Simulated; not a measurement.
# C(110) (R-3m bulk, slab 7 Å thick) with one adsorbed Se per surface cell: relaxation and tunnelling images, part 3 of 4

Aim: relax C(110) (R-3m bulk, slab 7 Å thick) with one adsorbed Se per surface cell, then simulate its STM images at several biases, and see how charge moves on adsorption.

DFT LDA, scalar-relativistic, plane waves, PAW.

## Step 6: Slab and adsorbate together, for the difference

input.yaml

```yaml
crystal:
  lattice:
    - [3.63499837, 0.0, 0.0]
    - [-1.65947662, 3.91697866, 0.0]
    - [0.0, 0.0, 26.7281581756]
  atoms:
    - { symbol: C, position: [0.508, 0.336, 0.3367235386] }
    - { symbol: C, position: [0.492, 0.664, 0.3367235386] }
    - { symbol: C, position: [0.508, 0.836, 0.382668581] }
    - { symbol: C, position: [0.492, 0.164, 0.382668581] }
    - { symbol: C, position: [0.508, 0.336, 0.4286136235] }
    - { symbol: C, position: [0.492, 0.664, 0.4286136235] }
    - { symbol: C, position: [0.4973088183, 0.8334258483, 0.4742172721] }
    - { symbol: C, position: [0.5026911817, 0.1665741517, 0.4742172721] }
    - { symbol: C, position: [0.5012012272, 0.3344471685, 0.5199726376] }
    - { symbol: C, position: [0.4987987728, 0.6655528315, 0.5199726376] }
    - { symbol: C, position: [0.500241896, 0.8312565206, 0.5657052188] }
    - { symbol: C, position: [0.499758104, 0.1687434794, 0.5657052188] }
    - { symbol: C, position: [0.4993978135, 0.3305420013, 0.6119873123] }
    - { symbol: C, position: [0.5006021865, 0.6694579987, 0.6119873123] }
    - { symbol: Se, position: [0.5, 0.0, 0.6621619689] }
basis:
  ecutwfc: 600.0
  fft_grid_basis: typed
kpoints:
  mp_grid: { grid: [8, 7, 1] }
hamiltonian:
  xc: lda
  pseudopotentials: { kind: paw }
scf:
  occupations: { method: gaussian, width: 0.1 }
output:
  forces: true
  eigenvalues: true
  write_density: true
  volumetric_format: npy
  bader: true
efield:
  axis: 3
  dipole_correction: true
  ramp_width: 0.04
checkpoint:
  read: start.run
  write: ck
  compress: false
  write_wavefunctions: false
  write_every: 100000
```

Started as:

```console
> dft run input.yaml --threads 2 --pin off --max-ram 4423MiB --backend cpu --events-out ev --progress --plain --runs-dir out
```

The program printed:

```text
Warning: checkpoint.read: spin treatment differs: saved collinear, current unpolarized; the saved charge density seeds this run and the saved magnetisation is not carried: this deck is unpolarised; the saved density holds an absolute magnetisation of 2.4e-4 μB; saved orbitals and DFT+U occupations are not carried; the saved PAW projector densities are carried summed over spin
Warning: RAYON_NUM_THREADS=2 ignored (pool sized by the plan → 2); use --threads N
Engine: dft, x86_64-unknown-linux-gnu
Pseudopotentials: kind: paw
Pseudopotential: C, paw, valence charge 4, recommended cutoff 420 eV (normal), C.paw
Pseudopotential: Se, paw, valence charge 16, recommended cutoff 420 eV (normal), Se.paw
Functional definition: SPW92
  exchange = slater_x
  correlation = pw_c
Crystal: 15 atoms, lattice volume = 380.561 Å³
Basis set: ecut = 600 eV, 12725 PW (Γ)
Bands: 51, of which v1, the nominal top of the filled ones, is band 36 counted from 1 (35 counted from 0)
Symmetry: 2 space group operations
Space group: P2 (ITA 3), of the structure as read, at distance tolerance 7.2e-5 Å
k-points: 29 of 56
Non-local potential: C, projectors of the file, l = 0: 2, l = 1: 2, l = 2: 1
Non-local potential: Se, projectors of the file, l = 0: 2, l = 1: 2, l = 2: 3, l = 3: 1
PAW form: soft (Blöchl's): semilocal exchange-correlation on the pseudo side does not see the compensation charge
PAW frozen core: C, regenerated for the run's functional, and the local potential with it (the file was generated under x = pbe(κ = 0.804, μ = 0.2195149727645171), c = pbe(β = 0.06672455060314922))
PAW frozen core: Se, regenerated for the run's functional, and the local potential with it (the file was generated under x = pbe(κ = 0.804, μ = 0.2195149727645171), c = pbe(β = 0.06672455060314922))
PAW one-centre angular grid: C, 110 points (default); XC on 64 Gauss nodes
PAW one-centre angular grid: Se, 590 points (default); XC on 64 Gauss nodes
Initial density: read from a saved state, or passed on in memory by an earlier SCF of this step, an earlier step, the calling program or the single point that the run made first
Initial wavefunctions: pseudopotential atomic-orbital guess
Functional: x = slater, c = lda
iter 1 solved again at ethr=5.86e-7 eV; its pass at ethr=3.10e-3 eV (dr2=4.22e-4 eV) is discarded
SCF iter   1: F=—  HF=-8777.384546 eV  |F-HF|=—  |Δ(HF+E_count)|=         —  Δρ=9.86e-7  dr2=3.29e-9  ethr=5.86e-7  p=0.181 e·Å  D=8.61e-2 V/Å  ΔV_dip=-2.30 eV  dr2_dipole=2.37e-11  V_vac-E_F(+/−)=4.28/6.58 eV  ⟨swp⟩=5.0  Hψ=14253  notcnv=0  defer=3
efield: sawtooth ramp at fractional position 0.9800 (handed on by an earlier solve), width 0.0400; the density the first Hamiltonian is built on has a dipole p = 0.181 e·Å; the dipole correction subtracts the counter field D = 8.61e-2 V/Å, which shifts the + side's vacuum level by -2.30 eV against the − side's; the planar-averaged density in the ramp window peaks in size at 8.5e-7 e/Å³
eigensolver tolerance schedule: the retry pair's looser diagonalisation over-reported the residual by 128252.07 of it (diagonalisation noise at an unbounded share of the residual, at the tolerance the schedule requests for it); recorded, not acted on — ethr = c·dr2/N_el stays at c = 1.0e-1
preconditioner: auto → LDOS  [metal: Δε(μ)=0.021 eV  Ē_g=13.140 eV  σ=0.100 eV  W_gap=0.12  n_scr=66 (ndim 8)  ℏωp=15.0 eV  f_vac=0.562  D(μ)=2.23/eV (n_scr^D=8)  β→1.0]
SCF iter   2: F=—  HF=-8777.384816 eV  |F-HF|=—  |Δ(HF+E_count)|=   2.70e-4  Δρ=1.32e-6  dr2=8.51e-9  ethr=4.57e-12  p=0.181 e·Å  D=8.61e-2 V/Å  ΔV_dip=-2.30 eV  dr2_dipole=4.59e-11  V_vac-E_F(+/−)=4.28/6.58 eV  ⟨swp⟩=19.2  Hψ=8630  notcnv=0
SCF iter   3: F=-8777.384816 eV  HF=-8777.384816 eV  |F-HF|=8.51e-10  |Δ(HF+E_count)|=   2.99e-9  Δρ=5.84e-7  dr2=9.82e-10  ethr=4.57e-12  p=0.181 e·Å  D=8.61e-2 V/Å  ΔV_dip=-2.30 eV  dr2_dipole=4.38e-11  V_vac-E_F(+/−)=4.28/6.58 eV  ⟨swp⟩=2.0  Hψ=4409  notcnv=0
SCF 1 converged in 3 iterations: F = -8777.384816 eV  dr2 = 9.82e-10
SCF converged after 3 iterations
Free energy (F): -8777.384816 eV
Harris-Foulkes:  -8777.384816 eV  (|F-HF|=8.51e-10)
Internal energy: -8777.373684 eV  (E = F + TS)
E sigma→0 (E₀):  -8777.379250 eV
Entropy (-TS):   -0.011132 eV (-0.742 meV/atom)
Fermi energy:    -0.725851 eV
Dipole field:    D = 0.086106 V/Å  (p = 0.181091 e·Å, saw-weighted, corrected)
Work function:   Φ+ = 4.2780 eV   Φ− = 6.5795 eV
Levels:          The Fermi level and band energies are counted from a zero that moves with the ramp; work functions are not
--- Per-component energies (eV) ---
  E_band       = -1052.941617
  E_kinetic    = 1373.078611
  E_local      = -59043.931523  (includes V_loc(G=0)·N_el)
  E_nonlocal   = -190.986316
  E_hartree    = 28810.061018
  E_xc         = -760.696490
  E_vxc        = -914.947526  (∫ρ·V_xc dr)
  E_paw        = -3112.772789  (= ΣΔE_a)
  E_vpaw       = 106.362507  (= ΣTr[D̂ρ^β])
  E_aug_tail   = -0.000126  (compensation charges beyond the density's cutoff)
  E_efield     = 0.007797  (sawtooth field / dipole correction)
  E_vefield    = -2.639590  (∫n·V_field dr)
  E_ewald      = 24144.769117
  E_core_change = 3.097017  (= ΣΔE_core)
  E_smearing   = -0.011132  (= −TS)
  E_closure    = -0.000000  (closes the sum)
  Σ components = -8777.384816   (vs F -8777.384816, Δ=0.00e0)
--- Forces (eV/Å), atoms counted from 1 ---
  atom   1  C     -3.31398080     6.57130953     1.47303047
  atom   2  C      3.31398080    -6.57130953     1.47303047
  atom   3  C     -0.81501615     0.16999041    -1.17356360
  atom   4  C      0.81501615    -0.16999041    -1.17356360
  atom   5  C     -0.86064558     0.26191838    -0.29868395
  atom   6  C      0.86064558    -0.26191838    -0.29868395
  atom   7  C     -0.00099013     0.00326573    -0.00011152
  atom   8  C      0.00099013    -0.00326573    -0.00011152
  atom   9  C      0.00189646    -0.00289836     0.00106076
  atom  10  C     -0.00189646     0.00289836     0.00106076
  atom  11  C      0.00230033    -0.00169465    -0.00325528
  atom  12  C     -0.00230033     0.00169465    -0.00325528
  atom  13  C     -0.00238441     0.00837314     0.00127561
  atom  14  C      0.00238441    -0.00837314     0.00127561
  atom  15  Se     0.00000000     0.00000000     0.00068862
  max |Σ_I F_I| component: 1.94e-4 eV/Å
--- Band table (eV; the first three rows and the last of 29) ---
  k-point 0: bands = ["-49.6427", "-49.6404", "-49.4784", "-49.4094", "-49.3835", "-19.7703", "-18.8829", "-17.5573", "-15.8865", "-14.2265", "-14.1062", "-13.4156", "-13.3667", "-12.8019", "-12.4536", "-12.0444", "-10.3458", "-10.2689", "-9.6687", "-8.3655", "-8.1051", "-7.6367", "-6.7540", "-6.0266", "-6.0008", "-5.7485", "-5.3045", "-4.3942", "-4.3247", "-4.2328", "-2.8720", "-2.5877", "-2.2018", "-1.8118", "-1.0594", "-0.2110", "-0.1366", "0.5688", "0.7010", "1.0723", "1.6783", "2.0699", "3.6117", "3.6411", "3.6646", "4.4177", "4.5855", "4.6789", "5.3717", "5.6978", "6.0613"]
  k-point 1: bands = ["-49.6427", "-49.6404", "-49.4784", "-49.4094", "-49.3835", "-19.6420", "-18.7559", "-17.4355", "-15.7992", "-15.3379", "-14.5126", "-14.0360", "-13.3432", "-12.1405", "-11.8210", "-11.5472", "-10.9727", "-9.6960", "-9.0258", "-8.8962", "-8.0202", "-6.9861", "-6.7848", "-6.6697", "-5.6806", "-5.6140", "-5.3145", "-4.4847", "-4.4576", "-4.2592", "-3.4271", "-2.5716", "-2.4504", "-2.2020", "-1.2599", "-1.1475", "0.4537", "0.8694", "1.3610", "1.8142", "1.9486", "2.1025", "3.0407", "3.8192", "3.9247", "4.4154", "4.7613", "4.7970", "5.5722", "5.9220", "6.2386"]
  k-point 2: bands = ["-49.6427", "-49.6403", "-49.4784", "-49.4094", "-49.3835", "-19.2596", "-18.3789", "-17.0941", "-16.6412", "-15.8001", "-15.3905", "-14.5217", "-13.8722", "-12.1002", "-11.5697", "-10.4771", "-9.9797", "-9.6793", "-8.5960", "-8.3913", "-7.4493", "-7.2327", "-6.6083", "-6.4168", "-6.0216", "-5.4286", "-5.3623", "-5.2470", "-4.4882", "-4.3951", "-4.0462", "-3.4562", "-2.5809", "-2.1338", "-2.0549", "-1.5368", "-0.1363", "1.7257", "1.9540", "2.2201", "2.6394", "2.8588", "3.4276", "3.9944", "4.3459", "4.6775", "5.2585", "5.4782", "6.0029", "6.2188", "6.7247"]
  k-point 28: bands = ["-49.6428", "-49.6403", "-49.4781", "-49.4095", "-49.3830", "-18.4446", "-17.6865", "-17.5474", "-16.7934", "-16.2303", "-15.4637", "-14.6852", "-13.9936", "-12.2603", "-11.5535", "-10.0282", "-9.3888", "-8.6364", "-8.0274", "-7.5121", "-7.2096", "-7.1770", "-7.0789", "-6.8277", "-6.6852", "-6.4816", "-6.1984", "-5.9495", "-5.7176", "-5.0105", "-4.8334", "-4.1338", "-3.7811", "-3.4627", "-2.8627", "-1.7135", "-0.5611", "1.2842", "1.7159", "2.0175", "3.0301", "3.0907", "4.0045", "5.0560", "5.7010", "6.0589", "6.4306", "6.8760", "7.3518", "7.5440", "7.6336"]
--- Bader charges: 15 sites ---
  site symbol  charge [e]  shift [e]
     0      C     -0.0830     0.0014
     1      C     -0.0830     0.0014
     2      C      0.0755     0.0014
     3      C      0.0755     0.0014
     4      C      0.0044     0.0004
     5      C      0.0044     0.0004
     6      C      0.0048     0.0001
     7      C      0.0048     0.0001
     8      C      0.0072     0.0003
     9      C      0.0072     0.0003
    10      C      0.0181     0.0015
    11      C      0.0181     0.0015
    12      C     -0.1915     0.0034
    13      C     -0.1915     0.0034
    14     Se      0.3290     0.0023
  estimated error of the sums over rays = 3.2e-4 e
```

Wall time 1.7 min (2 threads of Intel Xeon 6975P-C (Granite Rapids), shared host); peak memory 1.1 GiB.

From the log: work function 4.28 eV (top face), 6.58 eV (bottom face); dipole along +c 0.181 e·Å per cell.

## Step 7: The slab alone, at its places under the adsorbate

Changes to input.yaml since step 6:

```diff
@@ -20,3 +20,2 @@
     - { symbol: C, position: [0.5006021865, 0.6694579987, 0.6119873123] }
-    - { symbol: Se, position: [0.5, 0.0, 0.6621619689] }
 basis:
@@ -36,3 +35,2 @@
   volumetric_format: npy
-  bader: true
 efield:
@@ -41,7 +39 @@
   ramp_width: 0.04
-checkpoint:
-  read: start.run
-  write: ck
-  compress: false
-  write_wavefunctions: false
-  write_every: 100000
```

Started as:

```console
> dft run input.yaml --threads 2 --pin off --max-ram 4423MiB --backend cpu --events-out ev --progress --plain --runs-dir out
```

The program printed:

```text
Warning: RAYON_NUM_THREADS=2 ignored (pool sized by the plan → 2); use --threads N
[... 6 set-up lines as earlier in the session ...]
Crystal: 14 atoms, lattice volume = 380.561 Å³
Basis set: ecut = 600 eV, 12725 PW (Γ)
Bands: 42, of which v1, the nominal top of the filled ones, is band 28 counted from 1 (27 counted from 0)
[... 2 set-up lines as earlier in the session ...]
k-points: 29 of 56
[... 4 set-up lines as earlier in the session ...]
Initial density: superposition of atomic densities (neutral atoms: chi_scale 0, normalization atom), corrected by the library's trained network
[... 2 set-up lines as earlier in the session ...]
SCF iter   1: F=—  HF=-3390.112258 eV  |F-HF|=—  |Δ(HF+E_count)|=         —  Δρ=7.57e-3  dr2=1.87e-1  ethr=1.77e-3  p=-0.009 e·Å  D=-4.12e-3 V/Å  ΔV_dip=0.11 eV  dr2_dipole=6.29e-3  V_vac-E_F(+/−)=6.65/6.54 eV  ⟨swp⟩=14.4  Hψ=8947  notcnv=0  defer=88
efield: sawtooth ramp at fractional position 0.9544 (placed from the atoms, in the widest stretch of the axis that holds none; the zero of the levels goes with the place), width 0.0400; the density the first Hamiltonian is built on has a dipole p = -0.009 e·Å; the dipole correction subtracts the counter field D = -4.12e-3 V/Å, which shifts the + side's vacuum level by +0.11 eV against the − side's; the planar-averaged density in the ramp window peaks in size at 6.7e-6 e/Å³
preconditioner: auto → LDOS  [metal: Δε(μ)=0.075 eV  Ē_g=13.311 eV  σ=0.100 eV  W_gap=0.38  n_scr=50 (ndim 8)  ℏωp=14.2 eV  f_vac=0.603  D(μ)=3.44/eV (n_scr^D=10)  β→1.0]
SCF iter   2: F=—  HF=-3390.081348 eV  |F-HF|=—  |Δ(HF+E_count)|=   3.09e-2  Δρ=2.47e-3  dr2=2.95e-2  ethr=3.35e-4  p=-0.010 e·Å  D=-4.91e-3 V/Å  ΔV_dip=0.13 eV  dr2_dipole=2.74e-5  V_vac-E_F(+/−)=6.64/6.51 eV  ⟨swp⟩=2.2  Hψ=2150  notcnv=0  defer=211
SCF iter   3: F=—  HF=-3390.075966 eV  |F-HF|=—  |Δ(HF+E_count)|=   5.38e-3  Δρ=8.37e-4  dr2=4.93e-3  ethr=5.27e-5  p=-0.010 e·Å  D=-4.93e-3 V/Å  ΔV_dip=0.13 eV  dr2_dipole=1.29e-6  V_vac-E_F(+/−)=6.66/6.53 eV  ⟨swp⟩=2.0  Hψ=1687  notcnv=0  defer=211
SCF iter   4: F=—  HF=-3390.074524 eV  |F-HF|=—  |Δ(HF+E_count)|=   1.44e-3  Δρ=1.99e-4  dr2=2.50e-4  ethr=8.80e-6  p=-0.010 e·Å  D=-4.91e-3 V/Å  ΔV_dip=0.13 eV  dr2_dipole=1.37e-7  V_vac-E_F(+/−)=6.69/6.56 eV  ⟨swp⟩=2.0  Hψ=1579  notcnv=0  defer=211
SCF iter   5: F=—  HF=-3390.074506 eV  |F-HF|=—  |Δ(HF+E_count)|=   1.86e-5  Δρ=6.21e-5  dr2=2.81e-5  ethr=4.47e-7  p=-0.010 e·Å  D=-4.92e-3 V/Å  ΔV_dip=0.13 eV  dr2_dipole=2.96e-8  V_vac-E_F(+/−)=6.71/6.58 eV  ⟨swp⟩=2.5  Hψ=1758  notcnv=0  defer=211
SCF iter   6: F=—  HF=-3390.074757 eV  |F-HF|=—  |Δ(HF+E_count)|=   2.52e-4  Δρ=2.04e-5  dr2=2.84e-6  ethr=5.01e-8  p=-0.010 e·Å  D=-4.93e-3 V/Å  ΔV_dip=0.13 eV  dr2_dipole=2.47e-8  V_vac-E_F(+/−)=6.72/6.59 eV  ⟨swp⟩=2.0  Hψ=1632  notcnv=0  defer=207
SCF iter   7: F=—  HF=-3390.074757 eV  |F-HF|=—  |Δ(HF+E_count)|=   4.63e-7  Δρ=6.15e-6  dr2=1.88e-7  ethr=5.07e-9  p=-0.010 e·Å  D=-4.94e-3 V/Å  ΔV_dip=0.13 eV  dr2_dipole=3.92e-10  V_vac-E_F(+/−)=6.72/6.59 eV  ⟨swp⟩=2.0  Hψ=1687  notcnv=0  defer=207
SCF iter   8: F=-3390.074757 eV  HF=-3390.074757 eV  |F-HF|=1.11e-8  |Δ(HF+E_count)|=   4.46e-8  Δρ=1.52e-6  dr2=8.57e-9  ethr=1.79e-10  p=-0.010 e·Å  D=-4.94e-3 V/Å  ΔV_dip=0.13 eV  dr2_dipole=1.57e-10  V_vac-E_F(+/−)=6.72/6.59 eV  ⟨swp⟩=22.0  Hψ=7932  notcnv=0
SCF 1 converged in 8 iterations: F = -3390.074757 eV  dr2 = 8.57e-9
SCF converged after 8 iterations
Free energy (F): -3390.074757 eV
Harris-Foulkes:  -3390.074757 eV  (|F-HF|=1.11e-8)
Internal energy: -3390.057335 eV  (E = F + TS)
E sigma→0 (E₀):  -3390.066046 eV
Entropy (-TS):   -0.017422 eV (-1.244 meV/atom)
Fermi energy:    -2.548948 eV
Dipole field:    D = -0.004927 V/Å  (p = -0.010362 e·Å, saw-weighted, corrected)
Work function:   Φ+ = 6.7221 eV   Φ− = 6.5904 eV
Levels:          The Fermi level and band energies are counted from a zero that moves with the ramp; work functions are not
--- Per-component energies (eV) ---
  E_band       = -583.223942
  E_kinetic    = 1245.693075
  E_local      = -42927.851433  (includes V_loc(G=0)·N_el)
  E_nonlocal   = 396.794164
  E_hartree    = 20809.206800
  E_xc         = -653.584926
  E_vxc        = -811.804021  (∫ρ·V_xc dr)
  E_paw        = -1284.074590  (= ΣΔE_a)
  E_vpaw       = -104.467422  (= ΣTr[D̂ρ^β])
  E_aug_tail   = 0.000022  (compensation charges beyond the density's cutoff)
  E_efield     = 0.000026  (sawtooth field / dipole correction)
  E_vefield    = -0.000581  (∫n·V_field dr)
  E_ewald      = 19022.879873
  E_core_change = 0.879655  (= ΣΔE_core)
  E_smearing   = -0.017422  (= −TS)
  E_closure    = -0.000000  (closes the sum)
  Σ components = -3390.074757   (vs F -3390.074757, Δ=0.00e0)
--- Forces (eV/Å), atoms counted from 1 ---
  atom   1  C     -3.24495783     6.47704408     1.51668149
  atom   2  C      3.24495783    -6.47704408     1.51668149
  atom   3  C     -0.77820502     0.14338900    -1.22505897
  atom   4  C      0.77820502    -0.14338900    -1.22505897
  atom   5  C     -0.87145836     0.31042739    -0.29172178
  atom   6  C      0.87145836    -0.31042739    -0.29172178
  atom   7  C      0.02458137    -0.01523632     0.09284817
  atom   8  C     -0.02458137     0.01523632     0.09284817
  atom   9  C     -0.19949288     0.43877958     0.00254510
  atom  10  C      0.19949288    -0.43877958     0.00254510
  atom  11  C     -0.41264950     1.02754178     1.39017198
  atom  12  C      0.41264950    -1.02754178     1.39017198
  atom  13  C     -2.83889834     6.85005835    -1.48526405
  atom  14  C      2.83889834    -6.85005835    -1.48526405
  max |Σ_I F_I| component: 4.04e-4 eV/Å
--- Band table (eV; the first three rows and the last of 29) ---
  k-point 0: bands = ["-21.2125", "-20.0686", "-18.4624", "-16.4015", "-15.7585", "-14.8800", "-14.7690", "-14.3367", "-13.9925", "-13.3156", "-11.6821", "-11.3785", "-11.1715", "-9.6817", "-9.0503", "-9.0466", "-8.2363", "-7.4376", "-7.0499", "-6.5209", "-6.1466", "-5.4590", "-4.3748", "-4.0014", "-3.8694", "-3.5396", "-3.1663", "-1.8296", "-1.3763", "-1.2235", "-1.0243", "-0.7022", "-0.5838", "0.9265", "2.3350", "3.3934", "3.6019", "3.6360", "3.8227", "4.2986", "5.0266", "5.2591"]
  k-point 1: bands = ["-21.0849", "-19.9428", "-18.3406", "-16.8591", "-16.2925", "-15.8251", "-14.6930", "-13.6655", "-13.4663", "-12.9712", "-12.1604", "-10.9658", "-10.6106", "-9.9136", "-9.2597", "-8.3770", "-8.1529", "-7.6885", "-6.9712", "-6.5617", "-6.3062", "-5.3968", "-4.9210", "-4.0106", "-3.8880", "-3.8193", "-3.4899", "-2.5983", "-1.4522", "-1.2612", "-0.6015", "0.0287", "0.1895", "0.8441", "2.5886", "3.2676", "3.7326", "3.8226", "4.0152", "4.4957", "5.2197", "5.4857"]
  k-point 2: bands = ["-20.7043", "-19.5677", "-18.1392", "-17.9664", "-17.0479", "-15.9847", "-15.6254", "-13.3454", "-13.3246", "-11.9305", "-11.5090", "-10.8390", "-9.9531", "-9.7369", "-8.6337", "-8.2222", "-8.0077", "-7.8943", "-7.0503", "-6.7681", "-6.7238", "-5.8921", "-5.1995", "-4.7829", "-3.9369", "-3.8034", "-3.5253", "-3.4495", "-2.0320", "-1.8449", "0.3104", "0.5615", "1.4677", "1.8230", "2.7096", "3.3464", "4.2951", "4.3927", "4.5714", "5.0851", "5.4029", "5.8030"]
  k-point 28: bands = ["-19.8944", "-19.1128", "-18.7766", "-18.0059", "-17.2206", "-16.4900", "-15.4431", "-13.9999", "-12.8671", "-11.5590", "-10.6172", "-10.2108", "-9.2768", "-8.8196", "-8.7783", "-8.6297", "-8.4716", "-8.1466", "-8.0376", "-7.4414", "-7.4106", "-7.2837", "-6.2786", "-5.8934", "-4.9111", "-4.4627", "-3.5412", "-3.3594", "-2.4858", "-2.2711", "-0.1715", "0.4503", "1.6173", "2.5947", "3.9748", "4.1643", "5.8246", "6.0361", "6.1089", "6.5469", "6.7034", "7.1785"]
```

Wall time 16 s (2 threads of Intel Xeon 6975P-C (Granite Rapids), shared host); peak memory 1 GiB.

From the log: work function 6.72 eV (top face), 6.59 eV (bottom face); dipole along +c -0.010 e·Å per cell.

[end of part 3 of 4]
